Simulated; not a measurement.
# Si (I4/mmm): check of PAW against all-electron LAPW

How well does PAW follow the all-electron answer for Si (I4/mmm)? Wanted for Si (I4/mmm): a check of PAW against all-electron LAPW.

Program: an electronic-structure code through its Python package. The levels of theory stand in the script. These are calculated values, not measurements.

## (1) The system

Symmetry: I4/mmm, No. 139, tetragonal system. Conventional cell: a = 3.254 Å, b = 3.254 Å, c = 2.641 Å, α = 90.00°, β = 90.00°, γ = 90.00°. Si (site symmetry 4/mmm) is surrounded by 10 Si at 2.64 to 2.65 Å.

The script holds or builds the structure itself.

## (2) The script

File paw_lapw.py:

```python
"""PAW against all-electron LAPW for Si."""

import dft as az
import numpy as np
from pymatgen.core import Lattice, Structure
from pymatgen.io.ase import AseAtomsAdaptor
from tabulate import tabulate


def count_gap(report):
    # lowest empty less highest filled band, counting bands; zero where they overlap
    return max(report.get("gap_by_band_count_ev") or 0.0, 0.0)


def main() -> None:
    pmg_structure = Structure(
        Lattice([[-1.626915, 1.626915, 1.32033], [1.626915, -1.626915, 1.32033], [1.626915, 1.626915, -1.32033]]),
        ["Si"],
        [
            [0.0, 0.0, 0.0],
        ],
    )
    system = az.Crystal.from_ase(AseAtomsAdaptor.get_atoms(pmg_structure))

    job = (
        system.calculation()
        .occupations("fermi_dirac")
        .kpoints(length=26)
        .functional("pbe")
        .stress()
        .forces()
        .band_table()
    )
    variants = {
        "PAW": job.pseudopotentials("paw"),
        "LAPW": job.pseudopotentials("all_electron", lapw=True),
    }
    # totals differ by the cores that each treatment holds, so compare what does not depend on them
    rows = []
    for label, variant in variants.items():
        rep = variant.run(threads=1).report
        levels = np.array(rep["eigenvalues_ev"][0]) - rep["fermi_energy_ev"]
        print(label, "levels at the first k-point near E_F:", np.round(levels[np.abs(levels) < 5], 3))
        rows.append((label, rep["n_electrons"], np.trace(rep["stress_gpa"]) / 3, count_gap(rep)))
    print(tabulate(rows, headers=["treatment", "electrons in bands", "P GPa", "gap by band count eV"], floatfmt=".4f", tablefmt="github"))


if __name__ == "__main__":
    main()
```

## (3) The input behind the calls

The package turns the script's settings into the engine's input (first run):

```yaml
crystal:
  lattice:
    - [-1.626915, 1.626915, 1.32033]
    - [1.626915, -1.626915, 1.32033]
    - [1.626915, 1.626915, -1.32033]
  atoms:
    - { symbol: Si, position: [0.0, 0.0, 0.0] }
kpoints:
  mp_grid:
    grid: [13, 13, 11]
hamiltonian:
  xc: pbe
  pseudopotentials:
    kind: paw
scf:
  occupations:
    method: fermi_dirac
output:
  forces: true
  stress: true
  eigenvalues: true
```

## (4) Launch

Command:

```
python paw_lapw.py
```

The program printed:

```text
DeckWarning: basis.ecutwfc = 420 eV, auto-derived from the records' recommended cutoffs: set by Si (normal level)
DeckWarning: crystal.symmetry: narrowed to the stabiliser of the k-point mesh — unitary ops 16 → 4; excluded 12 operations that carry a point of the 13×13×11 mesh (shift [0, 0, 0]) off the mesh (the run samples exactly the mesh kpoints.mp_grid names, as under crystal.symmetry.detect: false, and its converged state has the mesh's symmetry, not the crystal's; ε∞, the Born charges and the force [...]
PAW levels at the first k-point near E_F: []
LAPW levels at the first k-point near E_F: []
| treatment   |   electrons in bands |   P GPa |   gap by band count eV |
|-------------|----------------------|---------|------------------------|
| PAW         |               4.0000 |  3.6919 |                 0.0000 |
| LAPW        |              12.0000 |  3.7266 |                 0.0000 |
```

(Warnings from the package without file and line, shortened.)

It took 18 s on 1 thread of Arm Neoverse V1, shared host; peak memory 0.56 GiB.

## (5) What changed from run to run

The engine's inputs for the other runs:

Run 2, against run 1:

```diff
@@ -14 +14,2 @@
-    kind: paw
+    kind: all_electron
+    lapw: {}
```

## (6) The engine's runs

One row for each of the 2 runs:

```tsv
run	potentials	energy (eV/atom)	pressure (GPa)	SCF cycles	CPU time (s)
1	paw	-635.3235	3.69	6	3.3
2	all_electron	-7891.7815	3.73	5	14
```

Energies are free energies F = E - TS of the smeared occupations. Totals under unlike functionals or potentials can't be compared directly.

## (7) What came out

```
              quantity     value
         runs compared         2
difference in pressure  0.03 GPa
```

**Reading.** PAW gives 3.692 GPa and LAPW 3.727 GPa, 0.035 GPa apart. They took 3.3 and 14.1 s of processor time. Reading the output:
- For a metal this k-point mesh is coarse: on a finer one energies can move by several to tens of meV an atom and pressures by half a GPa or more, differences at one mesh by less.
- This isn't the structure that Si takes at ambient conditions.
- Pressure is positive in compression; the treatments may keep other shells as core, so totals and counts of electrons can differ. Whether this is the phase that is stable at ambient conditions was not tested.
